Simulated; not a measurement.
# C₂H₅BS: trial inputs and their diagnosis

Aim: try 3 inputs for C₂H₅BS as typed, read how each ends, and find what has to change.

Program: an electronic-structure code, Gaussian basis. Level of theory: the settings change from run to run. These are calculated values, not measurements.

## 1. The geometry

The geometry comes from an earlier relaxation with PBE0-D4 in a triple-zeta def2 set; it is a stationary point, not always the lowest conformer.

9 atoms, charge 0, spin multiplicity 1.

Atoms are counted from 1 here; the program's logs count them from 0.

Bond lengths: B1–C2 1.570 Å, B1–C4 1.570 Å, B1–H5 1.198 Å, C2–S3 1.830 Å, C2–H6 1.094 Å, C2–H7 1.094 Å, S3–C4 1.830 Å, C4–H8 1.094 Å, C4–H9 1.094 Å. Angles: C2–B1–C4 99.5°, C2–B1–H5 130.2°, C4–B1–H5 130.2°, B1–C2–S3 89.3°, B1–C2–H6 115.6°, B1–C2–H7 115.7°, S3–C2–H6 114.0°, S3–C2–H7 113.9°, H6–C2–H7 107.7°, C2–S3–C4 81.8°, B1–C4–S3 89.3°, B1–C4–H8 115.6°, B1–C4–H9 115.7°, S3–C4–H8 114.0°, S3–C4–H9 113.9°, H8–C4–H9 107.7°.

## 2. Attempt 1

in.yaml

```yaml
crystal:
  periodic: [false, false, false]
  atoms:
    - {symbol: B, position_ang: [-0.398111, 0.508221, -0.454724]}
    - {symbol: C, position_ang: [1.130607, 0.462986, -0.098004]}
    - {symbol: S, position_ang: [0.830828, -1.041577, 0.900370]}
    - {symbol: C, position_ang: [-0.888400, -0.752867, 0.342489]}
    - {symbol: H, position_ang: [-1.010114, 1.276144, -1.140216]}
    - {symbol: H, position_ang: [1.809612, 0.309103, -0.942322]}
    - {symbol: H, position_ang: [1.507683, 1.311385, 0.481264]}
    - {symbol: H, position_ang: [-1.302212, -1.564832, -0.263375]}
    - {symbol: H, position_ang: [-0.398111, 0.558221, -0.454724]}
basis:
  gaussian: {orbitals: def2-TZVPD}
magnetization: {spin_polarized: true, initial_magnetization: 2}
hamiltonian: {xc: {name: r2SCANh}, dispersion: d4, pseudopotentials: {relativity: scalar}}
accuracy: high
```

Started as:

```console
$ dft run in.yaml --threads 2 --pin off --events-out ev --progress --plain --max-ram 4352MiB
```

Output:

```text
Functional definition: r2SCANh
  name "r2SCANh"
  cite "Bursch, Neugebauer, Ehlert & Grimme, J. Chem. Phys. 156, 134105 (2022) doi:10.1063/5.0086040"
  cite "Furness, Kaplan, Ning, Perdew & Sun, J. Phys. Chem. Lett. 11, 8208 (2020) doi:10.1021/acs.jpclett.0c02405"
  cite "Furness, Kaplan, Ning, Perdew & Sun, J. Phys. Chem. Lett. 11, 9248 (2020) doi:10.1021/acs.jpclett.0c03077"
  parent r2scan
  parameter a = 0.1
  parameter k0 = 0.174
  parameter k1 = 0.065
  parameter a1 = 4.9479
  exchange = (1 - a)*r2scan_x(k0 = k0, k1 = k1, a1 = a1) + a*exact_x
  correlation = r2scan_c
3213 factors; integrals over basis functions are off by at most 4.1e-9 eV
mean field evaluation 1: about -12524.7453 eV, gradient 8.2e1 eV
mean field evaluation 2: about -12358.2619 eV, gradient 1.6e2 eV
mean field evaluation 4: about -12552.8875 eV, gradient 2.7e1 eV
mean field evaluation 8: about -12556.7533 eV, gradient 4.4e-1 eV
mean field evaluation 16: about -12558.8129 eV, gradient 1.6e-3 eV
mean field evaluation 32: about -12558.8129 eV, gradient 5.1e-8 eV
mean field -12558.81293786 eV, -461.5278627972 hartree, gradient 5.2e-8 eV, S^2 2.016537; 0 other end points of the search recorded, 0 dependent functions left out
reference -12558.81294460 eV, -461.5278630450 hartree; 20, 18 occupied and 182, 184 virtual orbitals, 3213 factors
Total energy: -12558.85811485 eV, -461.5295230210 hartree
Relativity: scalar
```

It took 42 s on 2 threads of Arm Neoverse V2, shared host; peak memory 1.4 GiB.

**Diagnosis.** It ended without an error, which proves nothing about the input. One atom was put on top of another. The shortest distance is 0.05 Å (B1–H9), against 1.09 Å in the relaxed molecule. It also asks for charge 0 and multiplicity 3, another species or state than the molecule above. Its energy is no property of the relaxed molecule. To mend it, restore the atom's position, and set charge and spin to those of the species named.

## 3. Attempt 2

in.yaml

```yaml
crystal:
  periodic: [false, false, false]
  atoms:
    - {symbol: B, position_ang: [-0.398111, 0.508221, -0.454724]}
    - {symbol: C, position_ang: [1.130607, 0.462986, -0.098004]}
    - {symbol: S, position_ang: [0.830828, -1.041577, 0.900370]}
    - {symbol: C, position_ang: [-0.888400, -0.752867, 0.342489]}
    - {symbol: H, position_ang: [-1.010114, 1.276144, -1.140216]}
    - {symbol: H, position_ang: [1.809612, 0.309103, -0.942322]}
    - {symbol: H, position_ang: [1.507683, 1.311385, 0.481264]}
    - {symbol: H, position_ang: [-1.302212, -1.564832, -0.263375]}
    - {symbol: H, position_ang: [-1.591394, -0.554862, 1.157420]}
basis:
  gaussian: {orbitals: def2-TZVPD, final_grid: {core_spheres: 1, valence_spheres: 1, degree: 1}}
hamiltonian: {xc: {name: r2SCAN}}
accuracy: high
output: {forces: true}
```

Same command.

Output, shortened:

```text
Functional definition: r2SCAN
  name "r2SCAN"
  cite "Furness, Kaplan, Ning, Perdew & Sun, J. Phys. Chem. Lett. 11, 8208 (2020) doi:10.1021/acs.jpclett.0c02405"
  cite "Furness, Kaplan, Ning, Perdew & Sun, J. Phys. Chem. Lett. 11, 9248 (2020) doi:10.1021/acs.jpclett.0c03077"
  parent r2scan
[...]
3323 factors; integrals over basis functions are off by at most 4.1e-9 eV
[...]
mean field -13989.65332844 eV, -514.1102772925 hartree, gradient 2.0e-8 eV, S^2 0.000000; 0 other end points of the search recorded, 0 dependent functions left out
[...]
reference -13989.65332844 eV, -514.1102772926 hartree; 19, 19 occupied and 183, 183 virtual orbitals, 3323 factors
Total energy: -13989.65332844 eV, -514.1102772926 hartree
Atom 0 at    -0.398111     0.508221    -0.454724 Å, force    28.225933   -35.486648    31.420719 eV/Å
Atom 1 at     1.130607     0.462986    -0.098004 Å, force   -54.911862    -2.212790   -10.070741 eV/Å
Atom 2 at     0.830828    -1.041577     0.900370 Å, force    -1.620515     2.186378    -1.396599 eV/Å
Atom 3 at    -0.888400    -0.752867     0.342489 Å, force    21.735051    43.948009   -26.789265 eV/Å
Atom 4 at    -1.010114     1.276144    -1.140216 Å, force     0.668022    -0.773834     0.925658 eV/Å
Atom 5 at     1.809612     0.309103    -0.942322 Å, force    14.135434     1.549662    -6.082871 eV/Å
Atom 6 at     1.507683     1.311385     0.481264 Å, force    11.988244     8.575631     3.984287 eV/Å
Atom 7 at    -1.302212    -1.564832    -0.263375 Å, force    -9.118245   -12.455396    -1.011424 eV/Å
Atom 8 at    -1.591394    -0.554862     1.157420 Å, force   -11.102063    -5.331013     9.020238 eV/Å
Dipole moment:    -2.962491     3.744441    -3.243206 e Å
```

Wall time 19 s (2 threads of Arm Neoverse V2, shared host); peak memory 0.94 GiB.

**Diagnosis.** It ended without an error, which proves nothing about the input. The integration grid is far too coarse. Its energy carries the error of the grid. To mend it, drop final_grid and take the default grid.

## 4. Attempt 3

in.yaml

```yaml
crystal:
  periodic: [false, false, false]
  atoms:
    - {symbol: B, position_ang: [-0.752321, 0.960399, -0.859304]}
    - {symbol: C, position_ang: [2.136538, 0.874917, -0.185201]}
    - {symbol: S, position_ang: [1.570037, -1.968296, 1.701454]}
    - {symbol: C, position_ang: [-1.678834, -1.422713, 0.647211]}
    - {symbol: H, position_ang: [-1.908839, 2.411564, -2.154698]}
    - {symbol: H, position_ang: [3.419673, 0.584119, -1.780731]}
    - {symbol: H, position_ang: [2.849108, 2.478159, 0.909457]}
    - {symbol: H, position_ang: [-2.460824, -2.957105, -0.497708]}
    - {symbol: H, position_ang: [-3.007300, -1.048538, 2.187209]}
basis:
  gaussian: {orbitals: cc-pVDZ}
hamiltonian: {xc: {name: r2SCANh}, dispersion: d3bj}
output: {forces: true}
```

The command is unchanged.

Output, shortened:

```text
Warning: the engine holds no damping parameters fitted to this dispersion correction and functional, so the run takes those fitted to r2scanh beside the three-body term, which d3bj leaves out (hamiltonian.dispersion, under Limitations)
Functional definition: r2SCANh
  name "r2SCANh"
  cite "Bursch, Neugebauer, Ehlert & Grimme, J. Chem. Phys. 156, 134105 (2022) doi:10.1063/5.0086040"
  cite "Furness, Kaplan, Ning, Perdew & Sun, J. Phys. Chem. Lett. 11, 8208 (2020) doi:10.1021/acs.jpclett.0c02405"
  cite "Furness, Kaplan, Ning, Perdew & Sun, J. Phys. Chem. Lett. 11, 9248 (2020) doi:10.1021/acs.jpclett.0c03077"
  parent r2scan
[...]
805 factors; integrals over basis functions are off by at most 1.5e-3 eV
[...]
mean field -13631.25201922 eV, -500.9392721120 hartree, gradient 5.3e-6 eV, S^2 0.000000; 8 other end points of the search recorded, 0 dependent functions left out
[...]
reference -13631.25203359 eV, -500.9392726398 hartree; 19, 19 occupied and 66, 66 virtual orbitals, 805 factors
Total energy: -13631.31900347 eV, -500.9417337375 hartree
Atom 0 at    -0.752321     0.960399    -0.859304 Å, force    -0.579795     0.725999    -0.653595 eV/Å
Atom 1 at     2.136538     0.874917    -0.185201 Å, force     1.700398     0.994843    -0.337114 eV/Å
Atom 2 at     1.570037    -1.968296     1.701454 Å, force    -0.775585     0.979835    -0.850357 eV/Å
Atom 3 at    -1.678834    -1.422713     0.647211 Å, force    -1.665063    -1.031720     0.397288 eV/Å
Atom 4 at    -1.908839     2.411564    -2.154698 Å, force     1.144850    -1.436642     1.282000 eV/Å
Atom 5 at     3.419673     0.584119    -1.780731 Å, force    -1.848087     0.512616     2.413988 eV/Å
Atom 6 at     2.849108     2.478159     0.909457 Å, force    -0.976678    -2.382547    -1.697630 eV/Å
Atom 7 at    -2.460824    -2.957105    -0.497708 Å, force     1.082088     2.277133     1.774621 eV/Å
Atom 8 at    -3.007300    -1.048538     2.187209 Å, force     1.917872    -0.639518    -2.329203 eV/Å
Dipole moment:    -0.249234     0.315061    -0.272735 e Å
```

It took 8.5 s on 2 threads of Arm Neoverse V2, shared host.

Diagnosis: It ended without an error, which proves nothing about the input. The coordinates are in bohr but typed as ångström. The shortest distance is 2.07 Å (C2–H7), against 1.09 Å in the relaxed molecule. Its energy is no property of the relaxed molecule. Fix: take the coordinates from the file in ångström.

## 5. Summary

| attempt | level | ended | cause | time |
| --- | --- | --- | --- | --- |
| 1 | r2SCANh/def2-TZVPD | converged | one atom was put on top of another | 42 s |
| 2 | r2SCAN/def2-TZVPD | converged | the integration grid is far too coarse | 19 s |
| 3 | r2SCANh/cc-pVDZ | converged | the coordinates are in bohr but typed as ångström | 8.5 s |

**Reading.** 3 converged. The dangerous case is the input that converges on a wrong geometry, charge, spin, basis or grid: often only a look at the input shows it.
